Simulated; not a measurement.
# InTe: a tetragonal deformation path

Method: DFT LDA, scalar-relativistic, plane waves, PAW.

## Step 1: Starting point

It takes space group Fm-3m (No. 225, cubic). Conventional cell: a = 5.770 Å, b = 5.770 Å, c = 5.770 Å, α = 90.00°, β = 90.00°, γ = 90.00°. In (site symmetry m-3m) is surrounded by 6 Te at 2.88 Å. Te (site symmetry m-3m) is surrounded by 6 In at 2.88 Å.

Coordinates:

```
CELL_PARAMETERS angstrom
0.00000 2.88500 2.88500
2.88500 0.00000 2.88500
2.88500 2.88500 0.00000
ATOMIC_POSITIONS crystal
In 0.00000 0.00000 0.00000
Te 0.50000 0.50000 0.50000
```

Source of the structure: the Crystallography Open Database.

## Step 2: A first look on a coarse mesh

input.yaml

```yaml
crystal:
  lattice:
    - [0.0, 2.885, 2.885]
    - [2.885, 0.0, 2.885]
    - [2.885, 2.885, 0.0]
  atoms:
    - { symbol: In, position: [0.0, 0.0, 0.0] }
    - { symbol: Te, position: [0.5, 0.5, 0.5] }
basis:
  ecutwfc: 420
kpoints:
  mp_grid: { grid: [6, 6, 6] }
hamiltonian:
  xc: lda
scf:
  occupations: { method: gaussian, width: 0.1 }
output:
  forces: true
  stress: true
  eigenvalues: true
```

**Question.** How long does this run take on 1 thread of an Arm CPU, shared host, and how much memory does it need?

About 1.2 s, with a peak of 0.29 GiB.
